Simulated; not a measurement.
# CHGaS+ (doublet): one geometry, many settings

What do other methods and options give for CHGaS+ (doublet) at this geometry, and how long do they take?

Program: an electronic-structure code, Gaussian basis. Level of theory: the settings change from run to run. These are calculated values, not measurements.

26 further runs of the same task are left out: 2 for a known fault of the program, 10 that didn't finish, 14 set aside as unsound or not needed.

### Step 1. The system

The geometry is a PBE0/def2-TZVP stationary point (not a proven minimum) of the parent state, kept for this charge and spin. No spin-orbit coupling is included. The filled d shell of Ga may be among the frozen orbitals whatever the setting's name suggests; the logs give the count.

4 atoms, charge 1, spin multiplicity 2.

Atoms are counted from 1 here; the program's logs count them from 0.

Bond lengths: Ga1–C2 1.994 Å, C2–S3 1.684 Å, S3–H4 1.353 Å. Angles: Ga1–C2–S3 163.2°, C2–S3–H4 99.1°.

### Step 2. HF/STO-3G

Contents of in.yaml:

```yaml
crystal:
  periodic: [false, false, false]
  atoms:
    - {symbol: Ga, position_ang: [-0.000001, -0.315610, 2.430018]}
    - {symbol: C, position_ang: [-0.000043, -0.107891, 0.446447]}
    - {symbol: S, position_ang: [0.000000, -0.424142, -1.207132]}
    - {symbol: H, position_ang: [0.000043, 0.847643, -1.669333]}
basis:
  gaussian: {orbitals: STO-3G}
total_charge: 1
magnetization: {spin_polarized: false, initial_magnetization: 1}
hamiltonian: {xc: hf}
scf: {lower_state_search: full}
output: {orbitals: {seedname: orbitals}}
```

Run with:

```bash
$ dft run in.yaml --threads 1 --pin off --events-out ev --progress --plain --max-ram 2393MiB
```

The program printed:

```text
Functional definition: HF
  name "HF"
  cite "Fock, Z. Phys. 61, 126 (1930) doi:10.1007/BF01340294"
  parent pbe
  exchange = exact_x
  correlation = 0
349 factors; integrals over basis functions are off by at most 4.3e-5 eV
mean field evaluation 1: about -63444.0268 eV, gradient 3.5e1 eV
mean field evaluation 2: about -63444.0681 eV, gradient 3.5e1 eV
mean field evaluation 4: about -63448.4381 eV, gradient 1.2e1 eV
mean field evaluation 8: about -63448.1944 eV, gradient 1.8e1 eV
mean field evaluation 16: about -63451.9516 eV, gradient 1.3e-2 eV
mean field evaluation 32: about -63451.9458 eV, gradient 1.7e-1 eV
mean field evaluation 64: about -63451.6229 eV, gradient 2.6e0 eV
mean field evaluation 96: about -63451.8345 eV, gradient 5.9e-1 eV
mean field evaluation 128: about -63448.8854 eV, gradient 7.2e0 eV
mean field evaluation 160: about -63443.7922 eV, gradient 1.8e1 eV
mean field evaluation 192: about -63447.5205 eV, gradient 1.7e1 eV
mean field evaluation 224: about -63440.5300 eV, gradient 1.3e1 eV
mean field evaluation 256: about -63393.4142 eV, gradient 5.5e1 eV
mean field evaluation 288: about -63448.9643 eV, gradient 1.9e0 eV
mean field evaluation 320: about -63450.8296 eV, gradient 1.3e1 eV
mean field -63451.95176300 eV, -2331.8162180125 hartree, gradient 2.1e-6 eV, S^2 0.750000; 6 other end points of the search recorded, 0 dependent functions left out
reference -63451.95176300 eV, -2331.8162180125 hartree; 27, 26 occupied and 6, 7 virtual orbitals, 349 factors
Total energy: -63451.95176300 eV, -2331.8162180125 hartree
```

It took 2.6 s on 1 thread of Arm Neoverse N1, shared host.

### Step 3. MP2 on ROHF/cc-pVDZ

Edit in.yaml of step 2 so:

```diff
@@ -8,7 +8,5 @@
 basis:
-  gaussian: {orbitals: STO-3G}
+  gaussian: {orbitals: cc-pVDZ, point_charges: [{charge: -1.00, position_ang: [4.158, 0.962, -0.768]}]}
 total_charge: 1
 magnetization: {spin_polarized: false, initial_magnetization: 1}
-hamiltonian: {xc: hf}
-scf: {lower_state_search: full}
-output: {orbitals: {seedname: orbitals}}
+correlation: {method: mp2, electrons: outside_noble_gas}
```

The command is unchanged.

The program printed:

```text
Functional definition: HF
  name "HF"
  cite "Fock, Z. Phys. 61, 126 (1930) doi:10.1007/BF01340294"
  parent pbe
  exchange = exact_x
  correlation = 0
696 factors; integrals over basis functions are off by at most 1.4e-3 eV
mean field evaluation 1: about -64188.1919 eV, gradient 1.9e1 eV
mean field evaluation 2: about -64188.1995 eV, gradient 1.9e1 eV
mean field evaluation 4: about -64190.4172 eV, gradient 3.5e0 eV
mean field evaluation 8: about -64190.6292 eV, gradient 2.5e-1 eV
mean field evaluation 16: about -64190.6254 eV, gradient 6.7e-1 eV
mean field evaluation 32: about -64190.6274 eV, gradient 4.1e-1 eV
mean field -64190.63037805 eV, -2358.9621564212 hartree, gradient 6.2e-6 eV, S^2 0.750000; 6 other end points of the search recorded, 0 dependent functions left out
mean field evaluation 64: about -64190.8751 eV, gradient 2.0e-1 eV
mean field evaluation 96: about -64187.0697 eV, gradient 6.4e0 eV
mean field evaluation 128: about -64190.8827 eV, gradient 1.3e-1 eV
20 core orbitals not correlated: weight in the atoms' cores, before any rotation towards them, 0.987 or more for the frozen orbitals, at most 0.007 for the correlated occupied ones
reference -64190.63037805 eV, -2358.9621564212 hartree; 7, 6 occupied and 37, 38 virtual orbitals, 696 factors
second order -7.22999359 eV of doubles, -0.07839012 eV of singles
Total energy: -64197.93876176 eV, -2359.2307345688 hartree
```

Run time: 13 s. Hardware: 1 thread of Arm Neoverse N1, shared host.

### Step 4. HF/cc-pVDZ

Edit in.yaml of step 3 so:

```diff
@@ -8,5 +8,6 @@
 basis:
-  gaussian: {orbitals: cc-pVDZ, point_charges: [{charge: -1.00, position_ang: [4.158, 0.962, -0.768]}]}
+  gaussian: {orbitals: cc-pVDZ}
 total_charge: 1
 magnetization: {spin_polarized: false, initial_magnetization: 1}
-correlation: {method: mp2, electrons: outside_noble_gas}
+hamiltonian: {xc: hf}
+output: {orbitals: {seedname: orbitals}}
```

Launched as before.

The program printed:

```text
Functional definition: HF
  name "HF"
  cite "Fock, Z. Phys. 61, 126 (1930) doi:10.1007/BF01340294"
  parent pbe
  exchange = exact_x
  correlation = 0
696 factors; integrals over basis functions are off by at most 1.4e-3 eV
mean field evaluation 1: about -64184.3385 eV, gradient 2.2e1 eV
mean field evaluation 2: about -64184.3462 eV, gradient 2.2e1 eV
mean field evaluation 4: about -64187.1208 eV, gradient 3.6e0 eV
mean field evaluation 8: about -64187.5164 eV, gradient 4.4e-1 eV
mean field evaluation 16: about -64186.8079 eV, gradient 3.6e0 eV
mean field evaluation 32: about -64185.2202 eV, gradient 1.1e1 eV
mean field evaluation 64: about -64186.1844 eV, gradient 1.6e0 eV
mean field evaluation 96: about -64180.1320 eV, gradient 7.0e0 eV
mean field evaluation 128: about -64180.6963 eV, gradient 3.9e0 eV
mean field evaluation 160: about -64187.4757 eV, gradient 1.4e0 eV
mean field -64187.52082692 eV, -2358.8478825250 hartree, gradient 1.6e-5 eV, S^2 0.750000; 1 other end points of the search recorded, 0 dependent functions left out
reference -64187.52082692 eV, -2358.8478825250 hartree; 27, 26 occupied and 37, 38 virtual orbitals, 696 factors
Total energy: -64187.52082692 eV, -2358.8478825250 hartree
```

It took 5.5 s on 1 thread of Arm Neoverse N1, shared host.

### Step 5. CCSDT(Q)/B on ROHF/STO-3G

Edit in.yaml of step 4 so:

```diff
@@ -8,6 +8,5 @@
 basis:
-  gaussian: {orbitals: cc-pVDZ}
+  gaussian: {orbitals: STO-3G, point_charges: [{charge: 0.50, position_ang: [3.044, -0.053, -0.808]}]}
 total_charge: 1
 magnetization: {spin_polarized: false, initial_magnetization: 1}
-hamiltonian: {xc: hf}
-output: {orbitals: {seedname: orbitals}}
+correlation: {method: ccsdt_q_b, electrons: valence}
```

Same command.

The program printed:

```text
Functional definition: HF
  name "HF"
  cite "Fock, Z. Phys. 61, 126 (1930) doi:10.1007/BF01340294"
  parent pbe
  exchange = exact_x
  correlation = 0
480 factors; integrals over basis functions are off by at most 3.4e-8 eV
mean field evaluation 1: about -63435.2755 eV, gradient 6.1e1 eV
mean field evaluation 2: about -63435.3265 eV, gradient 6.1e1 eV
mean field evaluation 4: about -63445.5390 eV, gradient 2.5e1 eV
mean field evaluation 8: about -63448.0623 eV, gradient 4.8e0 eV
mean field evaluation 16: about -63449.9753 eV, gradient 1.3e-2 eV
mean field evaluation 32: about -63447.0241 eV, gradient 1.0e1 eV
mean field evaluation 64: about -63441.8938 eV, gradient 1.1e1 eV
mean field evaluation 96: about -63449.9208 eV, gradient 1.2e0 eV
mean field evaluation 128: about -63449.8404 eV, gradient 3.0e-1 eV
mean field evaluation 160: about -63447.1255 eV, gradient 7.3e0 eV
mean field evaluation 192: about -63441.7254 eV, gradient 6.9e0 eV
mean field evaluation 224: about -63447.6696 eV, gradient 9.3e0 eV
mean field evaluation 256: about -63447.2257 eV, gradient 2.5e-2 eV
mean field evaluation 288: about -63445.7558 eV, gradient 3.0e0 eV
mean field evaluation 320: about -63446.5121 eV, gradient 5.5e0 eV
mean field evaluation 352: about -63446.9436 eV, gradient 2.5e-4 eV
mean field -63449.97531279 eV, -2331.7435848072 hartree, gradient 2.2e-6 eV, S^2 0.750000; 14 other end points of the search recorded, 0 dependent functions left out
mean field evaluation 384: about -63447.7040 eV, gradient 3.7e0 eV
mean field evaluation 416: about -63451.1194 eV, gradient 1.4e-4 eV
mean field evaluation 448: about -63447.5317 eV, gradient 1.7e-3 eV
mean field evaluation 480: about -63451.0160 eV, gradient 8.5e-1 eV
mean field evaluation 512: about -63450.9540 eV, gradient 1.2e0 eV
mean field evaluation 544: about -63451.0770 eV, gradient 4.5e-3 eV
mean field evaluation 576: about -63446.4497 eV, gradient 2.7e0 eV
determinant -63449.97531279 eV, -2331.7435848072 hartree, with singles and doubles -63455.18392552 eV, -2331.9349977944 hartree
determinant -63447.22537722 eV, -2331.6425265388 hartree, with singles and doubles -63452.62553614 eV, -2331.8409787189 hartree
determinant -63446.94360809 eV, -2331.6321717145 hartree, with singles and doubles -63452.53986028 eV, -2331.8378301888 hartree
unrestricted determinant -63451.11942803 eV, -2331.7856302666 hartree, S^2 1.8547
15 core orbitals not correlated: weight in the atoms' cores, before any rotation towards them, 0.999 or more for the frozen orbitals, at most 0.000 for the correlated occupied ones
reference -63449.97531279 eV, -2331.7435848072 hartree; 12, 11 occupied and 6, 7 virtual orbitals, 480 factors
second order -4.14170515 eV of doubles, -0.00104184 eV of singles
cycle   1  -4.34946624 eV  change   -2.1e-1 eV  update   1.9e-1
cycle   2  -4.96463214 eV  change   -6.2e-1 eV  update   8.9e-2
cycle   3  -5.40691859 eV  change   -4.4e-1 eV  update   6.1e-2
cycle   4  -5.45254964 eV  change   -4.6e-2 eV  update   2.4e-2
cycle   5  -5.46050688 eV  change   -8.0e-3 eV  update   1.4e-2
cycle   6  -5.47880233 eV  change   -1.8e-2 eV  update   6.9e-3
cycle   7  -5.49097516 eV  change   -1.2e-2 eV  update   4.5e-3
cycle   8  -5.48840892 eV  change    2.6e-3 eV  update   3.3e-3
cycle   9  -5.48910620 eV  change   -7.0e-4 eV  update   3.0e-3
cycle  10  -5.49444209 eV  change   -5.3e-3 eV  update   2.7e-3
cycle  11  -5.49533978 eV  change   -9.0e-4 eV  update   2.4e-3
cycle  12  -5.49836325 eV  change   -3.0e-3 eV  update   2.2e-3
cycle  13  -5.49823540 eV  change    1.3e-4 eV  update   1.9e-3
cycle  14  -5.49920264 eV  change   -9.7e-4 eV  update   1.7e-3
cycle  15  -5.50245337 eV  change   -3.3e-3 eV  update   1.5e-3
cycle  16  -5.50451064 eV  change   -2.1e-3 eV  update   1.3e-3
cycle  17  -5.50533408 eV  change   -8.2e-4 eV  update   1.1e-3
cycle  18  -5.50535135 eV  change   -1.7e-5 eV  update   9.5e-4
cycle  19  -5.50505333 eV  change    3.0e-4 eV  update   8.7e-4
cycle  20  -5.50519355 eV  change   -1.4e-4 eV  update   8.0e-4
cycle  21  -5.50594102 eV  change   -7.5e-4 eV  update   7.2e-4
cycle  22  -5.50640506 eV  change   -4.6e-4 eV  update   6.7e-4
cycle  23  -5.50694411 eV  change   -5.4e-4 eV  update   6.4e-4
cycle  24  -5.50718738 eV  change   -2.4e-4 eV  update   6.1e-4
cycle  25  -5.50729790 eV  change   -1.1e-4 eV  update   6.5e-4
cycle  26  -5.50738265 eV  change   -8.5e-5 eV  update   6.0e-4
cycle  27  -5.50744125 eV  change   -5.9e-5 eV  update   6.4e-4
cycle  28  -5.50759084 eV  change   -1.5e-4 eV  update   5.4e-4
cycle  29  -5.50787558 eV  change   -2.8e-4 eV  update   8.0e-4
cycle  30  -5.50817027 eV  change   -2.9e-4 eV  update   8.0e-4
cycle  31  -5.50839706 eV  change   -2.3e-4 eV  update   8.8e-4
cycle  32  -5.50848783 eV  change   -9.1e-5 eV  update   5.4e-4
cycle  33  -5.50850327 eV  change   -1.5e-5 eV  update   5.8e-4
cycle  34  -5.50847742 eV  change    2.6e-5 eV  update   4.4e-4
cycle  35  -5.50850811 eV  change   -3.1e-5 eV  update   5.7e-4
cycle  36  -5.50858982 eV  change   -8.2e-5 eV  update   3.1e-4
cycle  37  -5.50874384 eV  change   -1.5e-4 eV  update   4.3e-4
cycle  38  -5.50892900 eV  change   -1.9e-4 eV  update   1.9e-4
cycle  39  -5.50914622 eV  change   -2.2e-4 eV  update   5.0e-4
cycle  40  -5.50925119 eV  change   -1.0e-4 eV  update   2.7e-4
cycle  41  -5.50926835 eV  change   -1.7e-5 eV  update   4.0e-4
cycle  42  -5.50928459 eV  change   -1.6e-5 eV  update   2.1e-4
cycle  43  -5.50931820 eV  change   -3.4e-5 eV  update   3.3e-4
cycle  44  -5.50938173 eV  change   -6.4e-5 eV  update   2.7e-4
cycle  45  -5.50943212 eV  change   -5.0e-5 eV  update   2.5e-4
cycle  46  -5.50945328 eV  change   -2.1e-5 eV  update   1.8e-4
cycle  47  -5.50945551 eV  change   -2.2e-6 eV  update   2.0e-4
cycle  48  -5.50945881 eV  change   -3.3e-6 eV  update   9.0e-5
cycle  49  -5.50948613 eV  change   -2.7e-5 eV  update   1.0e-4
cycle  50  -5.50952340 eV  change   -3.7e-5 eV  update   8.8e-5
cycle  51  -5.50956663 eV  change   -4.3e-5 eV  update   1.3e-4
cycle  52  -5.50958706 eV  change   -2.0e-5 eV  update   9.7e-5
cycle  53  -5.50959101 eV  change   -3.9e-6 eV  update   9.0e-5
cycle  54  -5.50959425 eV  change   -3.2e-6 eV  update   9.4e-5
cycle  55  -5.50959799 eV  change   -3.7e-6 eV  update   1.0e-4
cycle  56  -5.50960983 eV  change   -1.2e-5 eV  update   1.0e-4
cycle  57  -5.50962478 eV  change   -1.5e-5 eV  update   9.6e-5
cycle  58  -5.50963329 eV  change   -8.5e-6 eV  update   8.9e-5
cycle  59  -5.50963085 eV  change    2.4e-6 eV  update   9.9e-5
cycle  60  -5.50962629 eV  change    4.6e-6 eV  update   7.6e-5
cycle  61  -5.50962667 eV  change   -3.9e-7 eV  update   8.0e-5
cycle  62  -5.50962431 eV  change    2.4e-6 eV  update   7.8e-5
cycle  63  -5.50962828 eV  change   -4.0e-6 eV  update   8.4e-5
cycle  64  -5.50962808 eV  change    2.0e-7 eV  update   8.9e-5
cycle  65  -5.50961314 eV  change    1.5e-5 eV  update   8.3e-5
cycle  66  -5.50959766 eV  change    1.5e-5 eV  update   1.0e-4
cycle  67  -5.50958873 eV  change    8.9e-6 eV  update   1.1e-4
cycle  68  -5.50958478 eV  change    3.9e-6 eV  update   1.0e-4
cycle  69  -5.50959506 eV  change   -1.0e-5 eV  update   1.4e-4
cycle  70  -5.50961101 eV  change   -1.6e-5 eV  update   1.3e-4
cycle  71  -5.50961226 eV  change   -1.3e-6 eV  update   2.0e-4
cycle   1  -5.50961349 eV  update   1.2e-4
cycle   2  -5.50961218 eV  change    1.3e-6 eV  update   1.2e-4
cycle   3  -5.50961655 eV  change   -4.4e-6 eV  update   1.1e-4
cycle   4  -5.50962462 eV  change   -8.1e-6 eV  update   9.5e-5
cycle   5  -5.50963865 eV  change   -1.4e-5 eV  update   6.8e-5
cycle   6  -5.50964987 eV  change   -1.1e-5 eV  update   6.2e-5
cycle   7  -5.50968650 eV  change   -3.7e-5 eV  update   6.8e-5
cycle   8  -5.50969332 eV  change   -6.8e-6 eV  update   7.1e-5
cycle   9  -5.50969965 eV  change   -6.3e-6 eV  update   7.2e-5
cycle  10  -5.50969804 eV  change    1.6e-6 eV  update   7.4e-5
cycle  11  -5.50969516 eV  change    2.9e-6 eV  update   8.6e-5
cycle  12  -5.50969887 eV  change   -3.7e-6 eV  update   8.1e-5
cycle  13  -5.50971031 eV  change   -1.1e-5 eV  update   7.2e-5
cycle  14  -5.50973711 eV  change   -2.7e-5 eV  update   8.1e-5
cycle  15  -5.50974899 eV  change   -1.2e-5 eV  update   6.2e-5
cycle  16  -5.50975602 eV  change   -7.0e-6 eV  update   5.7e-5
cycle  17  -5.50975808 eV  change   -2.1e-6 eV  update   5.7e-5
cycle  18  -5.50975626 eV  change    1.8e-6 eV  update   5.9e-5
cycle  19  -5.50975966 eV  change   -3.4e-6 eV  update   7.3e-5
cycle  20  -5.50977264 eV  change   -1.3e-5 eV  update   7.6e-5
cycle  21  -5.50979598 eV  change   -2.3e-5 eV  update   8.1e-5
cycle  22  -5.50981452 eV  change   -1.9e-5 eV  update   9.9e-5
cycle  23  -5.50981761 eV  change   -3.1e-6 eV  update   6.4e-5
cycle  24  -5.50981039 eV  change    7.2e-6 eV  update   1.1e-4
cycle  25  -5.50980686 eV  change    3.5e-6 eV  update   6.7e-5
cycle  26  -5.50982456 eV  change   -1.8e-5 eV  update   9.4e-5
cycle  27  -5.50984833 eV  change   -2.4e-5 eV  update   9.0e-5
cycle  28  -5.50987098 eV  change   -2.3e-5 eV  update   7.2e-5
cycle  29  -5.50992872 eV  change   -5.8e-5 eV  update   9.5e-5
cycle  30  -5.50993670 eV  change   -8.0e-6 eV  update   6.9e-5
cycle  31  -5.50993478 eV  change    1.9e-6 eV  update   8.6e-5
cycle  32  -5.50994486 eV  change   -1.0e-5 eV  update   7.2e-5
cycle  33  -5.50995495 eV  change   -1.0e-5 eV  update   5.5e-5
cycle  34  -5.51000079 eV  change   -4.6e-5 eV  update   5.6e-5
cycle  35  -5.51002632 eV  change   -2.6e-5 eV  update   7.7e-5
cycle  36  -5.51002194 eV  change    4.4e-6 eV  update   1.1e-4
cycle  37  -5.51001306 eV  change    8.9e-6 eV  update   1.0e-4
cycle  38  -5.51001320 eV  change   -1.4e-7 eV  update   7.3e-5
cycle  39  -5.51001570 eV  change   -2.5e-6 eV  update   1.1e-4
cycle  40  -5.51002781 eV  change   -1.2e-5 eV  update   8.6e-5
cycle  41  -5.51005530 eV  change   -2.7e-5 eV  update   1.1e-4
cycle  42  -5.51005251 eV  change    2.8e-6 eV  update   4.1e-5
cycle  43  -5.51005772 eV  change   -5.2e-6 eV  update   4.9e-5
cycle  44  -5.51006062 eV  change   -2.9e-6 eV  update   5.9e-5
cycle  45  -5.51006552 eV  change   -4.9e-6 eV  update   6.6e-5
cycle  46  -5.51008802 eV  change   -2.3e-5 eV  update   6.2e-5
cycle  47  -5.51010110 eV  change   -1.3e-5 eV  update   5.4e-5
cycle  48  -5.51009982 eV  change    1.3e-6 eV  update   3.4e-5
cycle  49  -5.51010134 eV  change   -1.5e-6 eV  update   6.1e-5
cycle  50  -5.51010776 eV  change   -6.4e-6 eV  update   1.8e-5
cycle  51  -5.51011919 eV  change   -1.1e-5 eV  update   4.5e-5
cycle  52  -5.51013290 eV  change   -1.4e-5 eV  update   1.4e-5
cycle  53  -5.51013750 eV  change   -4.6e-6 eV  update   2.3e-5
cycle  54  -5.51013583 eV  change    1.7e-6 eV  update   1.4e-5
cycle  55  -5.51013401 eV  change    1.8e-6 eV  update   9.0e-6
cycle  56  -5.51012859 eV  change    5.4e-6 eV  update   1.3e-5
cycle  57  -5.51012985 eV  change   -1.3e-6 eV  update   1.7e-5
cycle  58  -5.51013374 eV  change   -3.9e-6 eV  update   1.4e-5
cycle  59  -5.51013491 eV  change   -1.2e-6 eV  update   9.1e-6
cycle  60  -5.51013396 eV  change    9.5e-7 eV  update   6.2e-6
cycle  61  -5.51013146 eV  change    2.5e-6 eV  update   7.1e-6
cycle  62  -5.51012822 eV  change    3.2e-6 eV  update   8.0e-6
cycle  63  -5.51012626 eV  change    2.0e-6 eV  update   7.7e-6
cycle  64  -5.51012688 eV  change   -6.2e-7 eV  update   9.6e-6
cycle  65  -5.51012743 eV  change   -5.5e-7 eV  update   8.5e-6
cycle  66  -5.51012645 eV  change    9.9e-7 eV  update   7.5e-6
cycle  67  -5.51012574 eV  change    7.0e-7 eV  update   4.9e-6
cycle  68  -5.51012350 eV  change    2.2e-6 eV  update   8.8e-6
cycle  69  -5.51012293 eV  change    5.7e-7 eV  update   9.9e-6
cycle  70  -5.51012406 eV  change   -1.1e-6 eV  update   6.4e-6
cycle  71  -5.51012497 eV  change   -9.1e-7 eV  update   4.3e-6
cycle  72  -5.51012533 eV  change   -3.6e-7 eV  update   3.9e-6
cycle  73  -5.51012526 eV  change    7.4e-8 eV  update   4.9e-6
cycle  74  -5.51012485 eV  change    4.1e-7 eV  update   5.6e-6
cycle  75  -5.51012475 eV  change    1.0e-7 eV  update   5.3e-6
cycle  76  -5.51012548 eV  change   -7.3e-7 eV  update   4.9e-6
cycle  77  -5.51012666 eV  change   -1.2e-6 eV  update   4.1e-6
cycle  78  -5.51012726 eV  change   -6.0e-7 eV  update   3.4e-6
cycle  79  -5.51012783 eV  change   -5.7e-7 eV  update   4.2e-6
cycle  80  -5.51012792 eV  change   -8.6e-8 eV  update   3.6e-6
cycle  81  -5.51012766 eV  change    2.5e-7 eV  update   2.1e-6
cycle  82  -5.51012793 eV  change   -2.7e-7 eV  update   2.0e-6
cycle  83  -5.51012844 eV  change   -5.1e-7 eV  update   1.7e-6
cycle  84  -5.51012878 eV  change   -3.4e-7 eV  update   1.7e-6
cycle  85  -5.51012914 eV  change   -3.6e-7 eV  update   1.9e-6
cycle  86  -5.51012909 eV  change    4.5e-8 eV  update   1.5e-6
cycle  87  -5.51012877 eV  change    3.2e-7 eV  update   1.4e-6
cycle  88  -5.51012872 eV  change    5.2e-8 eV  update   1.8e-6
cycle  89  -5.51012871 eV  change    6.0e-9 eV  update   1.9e-6
cycle  90  -5.51012865 eV  change    6.4e-8 eV  update   1.5e-6
cycle  91  -5.51012882 eV  change   -1.8e-7 eV  update   1.0e-6
cycle  92  -5.51012870 eV  change    1.3e-7 eV  update   1.1e-6
cycle  93  -5.51012845 eV  change    2.5e-7 eV  update   1.1e-6
cycle  94  -5.51012840 eV  change    5.2e-8 eV  update   1.0e-6
cycle  95  -5.51012825 eV  change    1.5e-7 eV  update   1.1e-6
cycle  96  -5.51012820 eV  change    5.6e-8 eV  update   1.2e-6
cycle  97  -5.51012824 eV  change   -4.1e-8 eV  update   9.4e-7
cycle  98  -5.51012817 eV  change    7.2e-8 eV  update   1.2e-6
cycle  99  -5.51012806 eV  change    1.1e-7 eV  update   1.1e-6
cycle 100  -5.51012808 eV  change   -2.4e-8 eV  update   1.0e-6
cycle 101  -5.51012803 eV  change    5.6e-8 eV  update   8.2e-7
cycle 102  -5.51012802 eV  change    1.0e-8 eV  update   9.0e-7
cycle 103  -5.51012801 eV  change    2.2e-9 eV  update   8.7e-7
cycle 104  -5.51012788 eV  change    1.4e-7 eV  update   9.3e-7
cycle 105  -5.51012774 eV  change    1.4e-7 eV  update   7.8e-7
cycle 106  -5.51012763 eV  change    1.1e-7 eV  update   8.7e-7
cycle 107  -5.51012750 eV  change    1.3e-7 eV  update   7.4e-7
cycle 108  -5.51012737 eV  change    1.3e-7 eV  update   1.1e-6
cycle 109  -5.51012732 eV  change    5.6e-8 eV  update   7.6e-7
cycle 110  -5.51012717 eV  change    1.4e-7 eV  update   8.5e-7
cycle 111  -5.51012699 eV  change    1.8e-7 eV  update   6.8e-7
cycle 112  -5.51012684 eV  change    1.5e-7 eV  update   7.8e-7
cycle 113  -5.51012667 eV  change    1.7e-7 eV  update   7.1e-7
cycle 114  -5.51012666 eV  change    8.8e-9 eV  update   7.5e-7
cycle 115  -5.51012670 eV  change   -4.0e-8 eV  update   7.1e-7
cycle 116  -5.51012667 eV  change    3.4e-8 eV  update   6.7e-7
cycle 117  -5.51012654 eV  change    1.3e-7 eV  update   7.7e-7
cycle 118  -5.51012635 eV  change    1.8e-7 eV  update   9.3e-7
cycle 119  -5.51012613 eV  change    2.2e-7 eV  update   7.9e-7
cycle 120  -5.51012599 eV  change    1.4e-7 eV  update   7.7e-7
cycle 121  -5.51012598 eV  change    1.5e-8 eV  update   6.6e-7
cycle 122  -5.51012580 eV  change    1.8e-7 eV  update   6.9e-7
cycle 123  -5.51012570 eV  change    1.0e-7 eV  update   7.6e-7
cycle 124  -5.51012552 eV  change    1.8e-7 eV  update   1.1e-6
cycle 125  -5.51012533 eV  change    1.9e-7 eV  update   1.1e-6
cycle 126  -5.51012528 eV  change    4.9e-8 eV  update   9.5e-7
cycle 127  -5.51012528 eV  change   -5.4e-9 eV  update   1.1e-6
cycle 128  -5.51012527 eV  change    1.7e-8 eV  update   7.2e-7
perturbative correction -0.03946791 eV, -0.0014504189 hartree
Total energy: -63455.52490597 eV, -2331.9475285948 hartree
```

It took 62 s on 1 thread of Arm Neoverse N1, shared host; peak memory 0.27 GiB.

From the report: correlation -5.5496 eV; T1 0.058; largest double amplitude 0.29.

(Continued in part 2 of 2.)
